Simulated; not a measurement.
# C: a line through a two-coordinate scan, part 2 of 3

How does the energy of C (P6_3/mmc, No. 194; 12 atoms in the cell) vary with slide along a2, at slide along a1 = 0.000?

DFT PBE, scalar-relativistic, plane waves, PAW. The steps go on from the part before.

## Step 5: Point (0/12, 2/12) of the map's two axes

A COD entry behind a cell of this session may itself be a prediction, so a difference from it is no test against experiment.

Input file input.yaml:

```yaml
crystal:
  lattice:
    - [-2.5116408858, 0.0, 0.0]
    - [-1.2558204429, -2.1751448123, 0.0]
    - [-0.2093034072, -0.3625241354, 12.5408847025]
  atoms:
    - { symbol: C, position: [0.3333333333, 0.2048482551, 0.7709104696] }
    - { symbol: C, position: [0.3333333333, 0.3159593662, 0.104243803] }
    - { symbol: C, position: [0.3333333333, 0.2604038106, 0.4375771363] }
    - { symbol: C, position: [0.6666666667, 0.5104038106, 0.9375771363] }
    - { symbol: C, position: [0.6666666667, 0.6215149217, 0.2709104696] }
    - { symbol: C, position: [0.6666666667, 0.5659593662, 0.604243803] }
    - { symbol: C, position: [0.3333333333, 0.1840406338, 0.895756197] }
    - { symbol: C, position: [0.3333333333, 0.2951517449, 0.2290895304] }
    - { symbol: C, position: [0.3333333333, 0.2395961894, 0.5624228637] }
    - { symbol: C, position: [0.6666666667, 0.656262856, 0.0624228637] }
    - { symbol: C, position: [0.6666666667, 0.6007073005, 0.395756197] }
    - { symbol: C, position: [0.6666666667, 0.5451517449, 0.7290895304] }
basis:
  ecutwfc: 520.0
kpoints:
  mp_grid: { grid: [10, 10, 2] }
hamiltonian:
  xc: pbe
  pseudopotentials: { kind: paw, paw: { folder: soft_1 } }
scf:
  occupations: { method: gaussian, width: 0.05 }
output:
  forces: true
  stress: true
  eigenvalues: true
  write_density: true
  write_potential: true
  elf: true
  volumetric_format: npy
```

Launch:

```bash
> dft run input.yaml --threads 2 --pin off --max-ram 4096MiB --backend cpu --events-out ev --progress --plain --runs-dir out
```

What it wrote:

```text
Warning: RAYON_NUM_THREADS=2 ignored (pool sized by the plan → 2); use --threads N
Engine: dft, x86_64-unknown-linux-gnu
Pseudopotentials: kind: paw
Pseudopotential: C, paw, valence charge 4, recommended cutoff 420 eV (normal), <dir>
Functional definition: PBE
  parameter kappa = 0.804
  parameter beta = 0.06672455060314922
  exchange = pbe_x(kappa = kappa, mu = beta*pi^2/3)
  correlation = pbe_c(beta = beta)
Crystal: 12 atoms, lattice volume = 68.513 Å³
Basis set: ecut = 520 eV, 1867 PW (Γ), exchange–correlation on 40×40×192 points (8 copies of the dense FFT grid, shifted against one another)
Bands: 36, of which v1, the nominal top of the filled ones, is band 24 counted from 1 (23 counted from 0)
Symmetry: 2 space group operations
Space group: C2 (ITA 5), of the structure as read, at distance tolerance 4.1e-5 Å
k-points: 62 of 200 (time reversal used)
Non-local potential: C, projectors of the file, l = 0: 2, l = 1: 2, l = 2: 1
PAW form: soft (Blöchl's): semilocal exchange-correlation on the pseudo side does not see the compensation charge
PAW one-centre angular grid: C, 110 points (default); XC on 64 Gauss nodes
Initial density: superposition of atomic densities (chi_scale 0.1, normalization cell)
Initial wavefunctions: pseudopotential atomic-orbital guess
Functional: x = pbe(κ = 0.804, μ = 0.2195149727645171), c = pbe(β = 0.06672455060314922)
SCF iter   1: F=—  HF=-3012.007450 eV  |F-HF|=—  |Δ(HF+E_count)|=         —  Δρ=1.36e-1  dr2=9.04e0  ethr=3.10e-3  ⟨swp⟩=6.0  Hψ=9827  notcnv=0  defer=39
preconditioner: auto → none  [insulator: Δε(μ)=4.367 eV  Ē_g=16.905 eV  σ=0.050 eV  W_gap=1.00  n_scr=10 (ndim 8)  ℏωp=31.1 eV  f_vac=0.000  D(μ)=0.00/eV (n_scr^D=0)  ε∞_Penn≈4.4]
SCF iter   2: F=—  HF=-3009.129263 eV  |F-HF|=—  |Δ(HF+E_count)|=    2.88e0  Δρ=5.68e-2  dr2=1.43e0  ethr=3.10e-3  ⟨swp⟩=2.9  Hψ=4875  notcnv=0  defer=337
SCF iter   3: F=—  HF=-3008.760517 eV  |F-HF|=—  |Δ(HF+E_count)|=   3.69e-1  Δρ=4.91e-3  dr2=5.87e-3  ethr=2.99e-3  ⟨swp⟩=2.9  Hψ=3710  notcnv=0  defer=337
SCF iter   4: F=—  HF=-3008.763679 eV  |F-HF|=—  |Δ(HF+E_count)|=   3.16e-3  Δρ=5.68e-4  dr2=4.58e-4  ethr=1.22e-5  ⟨swp⟩=2.4  Hψ=3364  notcnv=0  defer=337
SCF iter   5: F=—  HF=-3008.763568 eV  |F-HF|=—  |Δ(HF+E_count)|=   1.11e-4  Δρ=1.89e-4  dr2=1.05e-5  ethr=9.54e-7  ⟨swp⟩=2.0  Hψ=2936  notcnv=0  defer=337
SCF iter   6: F=—  HF=-3008.763581 eV  |F-HF|=—  |Δ(HF+E_count)|=   1.36e-5  Δρ=4.78e-5  dr2=5.24e-7  ethr=2.20e-8  ⟨swp⟩=2.0  Hψ=3627  notcnv=0  defer=337
SCF iter   7: F=—  HF=-3008.763582 eV  |F-HF|=—  |Δ(HF+E_count)|=   8.87e-7  Δρ=1.10e-5  dr2=1.90e-7  ethr=2.08e-10  ⟨swp⟩=16.2  Hψ=17265  notcnv=0
SCF iter   8: F=-3008.763582 eV  HF=-3008.763582 eV  |F-HF|=1.64e-10  |Δ(HF+E_count)|=   4.73e-8  Δρ=9.32e-7  dr2=5.37e-10  ethr=2.08e-10  ⟨swp⟩=8.3  Hψ=11274  notcnv=0
SCF 1 converged in 8 iterations: F = -3008.763582 eV  dr2 = 5.37e-10
SCF converged after 8 iterations
Free energy (F): -3008.763582 eV
Harris-Foulkes:  -3008.763582 eV  (|F-HF|=1.64e-10)
Internal energy: -3008.763582 eV  (E = F + TS)
E sigma→0 (E₀):  -3008.763582 eV
Fermi energy:    15.249512 eV
--- Per-component energies (eV) ---
  E_band       = 206.987592
  E_kinetic    = 1075.027700
  E_local      = -666.632563  (includes V_loc(G=0)·N_el)
  E_nonlocal   = 275.401371
  E_hartree    = 160.496968
  E_xc         = -571.656829
  E_vxc        = -705.967300  (∫ρ·V_xc dr)
  E_paw        = -1199.211905  (= ΣΔE_a)
  E_vpaw       = -91.835390  (= ΣTr[D̂ρ^β])
  E_aug_tail   = 0.000025  (compensation charges beyond the density's cutoff)
  E_ewald      = -2082.188348
  E_smearing   = -0.000000  (= −TS)
  E_closure    = 0.000000  (closes the sum)
  Σ components = -3008.763582   (vs F -3008.763582, Δ=0.00e0)
--- Forces (eV/Å), atoms counted from 1 ---
  atom   1  C     -0.09662338    -0.22832124    -0.07629777
  atom   2  C      0.13511229    -0.03970366    -0.00789775
  atom   3  C      0.00017505    -0.00075647    -0.00251362
  atom   4  C     -1.53301252    -2.31675641    -0.06300437
  atom   5  C      0.00546569     0.00976750    -0.00638531
  atom   6  C     -0.00639739    -0.01413120    -0.00720677
  atom   7  C      0.10194052    -0.09715885     0.00789775
  atom   8  C      0.14942030     0.19783892     0.07629777
  atom   9  C      0.00074264     0.00022663     0.00251362
  atom  10  C      1.23986365     2.48600600     0.06300437
  atom  11  C      0.00903929     0.01260590     0.00720677
  atom  12  C     -0.00572606    -0.00961717     0.00638531
  max |Σ_I F_I| component: 7.44e-8 eV/Å
--- Stress (GPa, compression-positive) ---
       -0.001110      -1.223227       7.162468
       -1.223227      -1.413571      12.405758
        7.162467      12.405757       1.255529
  P = ⅓ Tr σ = -0.0531 GPa (-0.531 kbar)
--- Band table (eV; the first three rows and the last of 62) ---
  k-point 0: bands = ["-8.1873", "-7.4456", "-7.4375", "-5.2713", "-5.2432", "-2.6543", "-0.0616", "3.7550", "3.8399", "9.3149", "9.4132", "10.4805", "10.5105", "10.9656", "11.0029", "11.0825", "11.1617", "12.1704", "12.3920", "12.5057", "12.5487", "13.1178", "13.4589", "13.5548", "18.4683", "18.5329", "18.8304", "19.4515", "19.6355", "19.7442", "19.8112", "20.4971", "20.6077", "21.2392", "21.3887", "21.5022"]
  k-point 1: bands = ["-8.0013", "-7.9993", "-6.5290", "-6.5100", "-3.7567", "-3.7242", "1.3073", "1.3792", "6.5004", "6.6027", "10.5739", "10.5938", "10.6568", "10.7264", "11.3726", "11.6329", "11.7315", "11.7753", "11.8566", "12.0691", "13.0807", "13.0913", "13.2102", "13.2249", "18.7604", "18.8068", "18.8600", "18.9151", "19.5207", "19.5557", "20.3694", "20.6558", "20.7795", "20.8345", "21.1487", "21.2656"]
  k-point 2: bands = ["-7.9395", "-7.2207", "-7.1700", "-5.0672", "-4.9680", "-2.4333", "0.1716", "3.8879", "4.0770", "9.2595", "9.3017", "9.3916", "9.8187", "9.9883", "10.0289", "10.5156", "10.6259", "11.2302", "11.5032", "11.8991", "12.0771", "12.3355", "12.9024", "13.1278", "18.5757", "19.0217", "19.2117", "19.3905", "19.7345", "20.2646", "20.4166", "20.6488", "20.9257", "21.6148", "21.9959", "22.1074"]
  k-point 61: bands = ["-2.7922", "-2.7887", "-1.4758", "-1.4504", "-0.9736", "-0.9408", "0.5745", "0.6061", "1.2006", "1.2311", "2.8615", "2.9039", "5.4704", "5.5287", "7.2221", "7.3904", "7.9963", "8.2280", "8.4598", "8.5674", "8.7179", "8.9325", "10.0541", "10.0978", "18.1516", "18.3403", "19.2088", "19.5482", "19.7122", "20.0044", "20.4572", "20.6924", "21.2607", "21.4297", "22.2684", "22.4016"]
```

It took 6.3 s on 2 threads of Intel Xeon 6975P-C (Granite Rapids), shared host; peak memory 0.48 GiB.

Axes a, b and c in the maps are those of this run's conventional cell (a, b, c = 2.512, 4.350, 12.548 Å).

Density in a lattice plane of the grid's cell (edges 4.35 and 12.55 Å, at 0.066 of the third edge), which holds C.

Values in e/Å³, 12 rows by 6 columns:
```
0.19 0.81 1.68 1.36 1.65 0.80
0.08 0.18 0.17 0.41 1.37 0.38
0.17 0.79 1.69 1.50 1.69 0.79
0.08 0.39 1.45 0.42 0.17 0.16
0.16 0.76 1.63 1.54 1.62 0.76
0.07 0.15 0.16 0.42 1.47 0.39
0.15 0.75 1.63 1.56 1.62 0.75
0.07 0.40 1.50 0.43 0.17 0.15
0.16 0.77 1.69 1.58 1.68 0.77
0.08 0.16 0.17 0.43 1.47 0.39
0.17 0.77 1.67 1.48 1.65 0.77
0.09 0.37 1.32 0.40 0.17 0.18
```
Columns run along the first of these edges and rows up along the second, over one cell in 6 and 12 even steps from the bottom left corner. Atoms in the plane (fractional): C at (0.67, 0.10), C at (0.67, 0.44), C at (0.33, 0.27), C at (0.33, 0.60), C at (0.67, 0.23), C at (0.67, 0.56), C at (0.33, 0.06), C at (0.33, 0.40), C at (0.33, 0.73).

ELF in the same plane.

Values, 12 rows by 6 columns:
```
0.09 0.65 0.37 0.90 0.37 0.65
0.02 0.08 0.05 0.35 0.91 0.40
0.06 0.62 0.27 0.93 0.27 0.62
0.02 0.42 0.92 0.37 0.05 0.06
0.05 0.59 0.22 0.93 0.22 0.58
0.02 0.05 0.03 0.37 0.93 0.43
0.04 0.57 0.20 0.94 0.19 0.57
0.02 0.43 0.93 0.38 0.05 0.05
0.05 0.59 0.20 0.94 0.20 0.59
0.02 0.05 0.05 0.37 0.92 0.42
0.06 0.61 0.27 0.93 0.27 0.61
0.02 0.40 0.92 0.35 0.05 0.07
```
Columns run along the first of these edges and rows up along the second, over one cell in 6 and 12 even steps from the bottom left corner. Atoms in the plane (fractional): C at (0.67, 0.10), C at (0.67, 0.44), C at (0.33, 0.27), C at (0.33, 0.60), C at (0.67, 0.23), C at (0.67, 0.56), C at (0.33, 0.06), C at (0.33, 0.40), C at (0.33, 0.73).

Both are smooth fields of the valence electrons: close to the nuclei they are not physical.

Outside the cores ELF peaks at 0.94 on the C–C line, 0.8 Å from C.

On the map this point reads 1.9 J/m².

## Step 6: Changing settings: xc_grid 4, ecutwfc left out

input.yaml, as its differences from that of step 5:

```diff
@@ -19,3 +19,3 @@
 basis:
-  ecutwfc: 520.0
+  xc_grid: 4
 kpoints:
@@ -29,7 +29,3 @@
   forces: true
+  eigenvalues: true
   stress: true
-  eigenvalues: true
-  write_density: true
-  write_potential: true
-  elf: true
-  volumetric_format: npy
```

Launch:

```bash
> dft run input.yaml --threads 2 --pin off --max-ram 4096MiB --backend cpu --events-out ev --progress --plain --runs-dir out
```

What it wrote, cut to the lines that bear on the results:

```text
Warning: RAYON_NUM_THREADS=2 ignored (pool sized by the plan → 2); use --threads N
[...]
Pseudopotentials: kind: paw
Pseudopotential: C, paw, valence charge 4, recommended cutoff 420 eV (normal), <dir>
Functional definition: PBE
[...]
Crystal: 12 atoms, lattice volume = 68.513 Å³
Basis set: ecut = 420 eV, 1343 PW (Γ), exchange–correlation on 72×72×360 points (64 copies of the dense FFT grid, shifted against one another)
[...]
  atom   5  C      0.00545366     0.00976926    -0.00606379
  atom   6  C     -0.00639650    -0.01410944    -0.00684342
  atom   7  C      0.10186605    -0.09691087     0.00799866
  atom   8  C      0.14942639     0.19779381     0.07598784
[...]
--- Stress (GPa, compression-positive) ---
       -0.019865      -1.223764       7.161631
       -1.223764      -1.432946      12.404309
        7.161631      12.404308       1.265173
  P = ⅓ Tr σ = -0.0625 GPa (-0.625 kbar)
--- Band table (eV; the first three rows and the last of 62) ---
[...]
```

Run time: 3.4 s. Hardware: 2 threads of Intel Xeon 6975P-C (Granite Rapids), shared host; peak memory 0.47 GiB.

| run | ending | energy change | pressure (GPa) | gap (eV) | force (eV/Å) | cycles | time |
| --- | --- | --- | --- | --- | --- | --- | --- |
| step 5 | converged | 0 | -0.1 | 3.39 | 2.78 | 8 | 6.3 s |
| variant | converged | +1.7 meV/atom | -0.1 | 3.39 | 2.78 | 8 | 3.4 s |

Changing the numerical grids and cutoff moves the energy by +1.7 meV/atom.

## Step 7: The run at (0/12, 3/12) of the map's two axes

Input file input.yaml:

```yaml
crystal:
  lattice:
    - [-2.5116408858, 0.0, 0.0]
    - [-1.2558204429, -2.1751448123, 0.0]
    - [-0.3139551107, -0.5437862031, 12.5408847025]
  atoms:
    - { symbol: C, position: [0.3333333333, 0.1406057159, 0.7709104696] }
    - { symbol: C, position: [0.3333333333, 0.3072723826, 0.104243803] }
    - { symbol: C, position: [0.3333333333, 0.2239390493, 0.4375771363] }
    - { symbol: C, position: [0.6666666667, 0.4322723826, 0.9375771363] }
    - { symbol: C, position: [0.6666666667, 0.5989390493, 0.2709104696] }
    - { symbol: C, position: [0.6666666667, 0.5156057159, 0.604243803] }
    - { symbol: C, position: [0.3333333333, 0.1093942841, 0.895756197] }
    - { symbol: C, position: [0.3333333333, 0.2760609507, 0.2290895304] }
    - { symbol: C, position: [0.3333333333, 0.1927276174, 0.5624228637] }
    - { symbol: C, position: [0.6666666667, 0.6510609507, 0.0624228637] }
    - { symbol: C, position: [0.6666666667, 0.5677276174, 0.395756197] }
    - { symbol: C, position: [0.6666666667, 0.4843942841, 0.7290895304] }
basis:
  ecutwfc: 520.0
kpoints:
  mp_grid: { grid: [10, 10, 2] }
hamiltonian:
  xc: pbe
  pseudopotentials: { kind: paw, paw: { folder: soft_1 } }
scf:
  occupations: { method: gaussian, width: 0.05 }
output:
  forces: true
  stress: true
  eigenvalues: true
```

Launch:

```bash
> dft run input.yaml --threads 2 --pin off --max-ram 4096MiB --backend cpu --events-out ev --progress --plain --runs-dir out
```

What it wrote, cut to the lines that bear on the results:

```text
[...]
SCF converged after 8 iterations
Free energy (F): -3007.974236 eV
[...]
E sigma→0 (E₀):  -3007.974236 eV
Fermi energy:    15.076114 eV
[...]
--- Forces (eV/Å), atoms counted from 1 ---
  atom   1  C     -0.10548938    -0.32973787    -0.16241085
  atom   2  C      0.27278406    -0.05167136    -0.00341112
  atom   3  C      0.00087713    -0.00104795    -0.00451447
  atom   4  C     -2.25796606    -3.22723698    -0.44740846
  atom   5  C      0.01070771     0.01736395    -0.01403660
  atom   6  C     -0.00690054    -0.02070650    -0.01456452
  atom   7  C      0.18114074    -0.21040225     0.00341112
  atom   8  C      0.23281668     0.25622542     0.16241085
[...]
--- Stress (GPa, compression-positive) ---
       -0.066350      -2.528560      10.244048
       -2.528560      -2.986080      17.743212
       10.244048      17.743212       3.893017
  P = ⅓ Tr σ = 0.2802 GPa (2.802 kbar)
--- Band table (eV; the first three rows and the last of 62) ---
[...]
```

Run time: 4.5 s. Hardware: 2 threads of Intel Xeon 6975P-C (Granite Rapids), shared host; peak memory 0.47 GiB.

Energy on the map's scale: 4.2 J/m².

## Step 8: The run at (0/12, 4/12) of the map's two axes

Input file input.yaml:

```yaml
crystal:
  lattice:
    - [-2.5116408858, 0.0, 0.0]
    - [-1.2558204429, -2.1751448123, 0.0]
    - [-0.4186068143, -0.7250482708, 12.5408847025]
  atoms:
    - { symbol: C, position: [0.3333333333, 0.0763631768, 0.7709104696] }
    - { symbol: C, position: [0.3333333333, 0.298585399, 0.104243803] }
    - { symbol: C, position: [0.3333333333, 0.1874742879, 0.4375771363] }
    - { symbol: C, position: [0.6666666667, 0.3541409546, 0.9375771363] }
    - { symbol: C, position: [0.6666666667, 0.5763631768, 0.2709104696] }
    - { symbol: C, position: [0.6666666667, 0.4652520657, 0.604243803] }
    - { symbol: C, position: [0.3333333333, 0.0347479343, 0.895756197] }
    - { symbol: C, position: [0.3333333333, 0.2569701565, 0.2290895304] }
    - { symbol: C, position: [0.3333333333, 0.1458590454, 0.5624228637] }
    - { symbol: C, position: [0.6666666667, 0.6458590454, 0.0624228637] }
    - { symbol: C, position: [0.6666666667, 0.5347479343, 0.395756197] }
    - { symbol: C, position: [0.6666666667, 0.4236368232, 0.7290895304] }
basis:
  ecutwfc: 520.0
kpoints:
  mp_grid: { grid: [10, 10, 2] }
hamiltonian:
  xc: pbe
  pseudopotentials: { kind: paw, paw: { folder: soft_1 } }
scf:
  occupations: { method: gaussian, width: 0.05 }
output:
  forces: true
  stress: true
  eigenvalues: true
```

Launch:

```bash
> dft run input.yaml --threads 2 --pin off --max-ram 4096MiB --backend cpu --events-out ev --progress --plain --runs-dir out
```

What it wrote, cut to the lines that bear on the results:

```text
Warning: RAYON_NUM_THREADS=2 ignored (pool sized by the plan → 2); use --threads N
[...]
Pseudopotentials: kind: paw
Pseudopotential: C, paw, valence charge 4, recommended cutoff 420 eV (normal), <dir>
Functional definition: PBE
[...]
Crystal: 12 atoms, lattice volume = 68.513 Å³
Basis set: ecut = 520 eV, 1855 PW (Γ), exchange–correlation on 40×40×192 points (8 copies of the dense FFT grid, shifted against one another)
[...]
  atom   5  C      0.01811247     0.02577977    -0.02600825
  atom   6  C     -0.00382329    -0.02696812    -0.02439377
  atom   7  C      0.25096459    -0.32982604    -0.02681687
  atom   8  C      0.32052435     0.26972668     0.27037991
[...]
--- Stress (GPa, compression-positive) ---
       -0.184341      -3.966940      12.133830
       -3.966940      -4.764969      21.016410
       12.133830      21.016411       8.464935
  P = ⅓ Tr σ = 1.1719 GPa (11.719 kbar)
--- Band table (eV; the first three rows and the last of 62) ---
[...]
```

Run time: 4.3 s. Hardware: 2 threads of Intel Xeon 6975P-C (Granite Rapids), shared host; peak memory 0.46 GiB.

On the map this point reads 7.2 J/m².

(Part 2 of 3 ends here.)
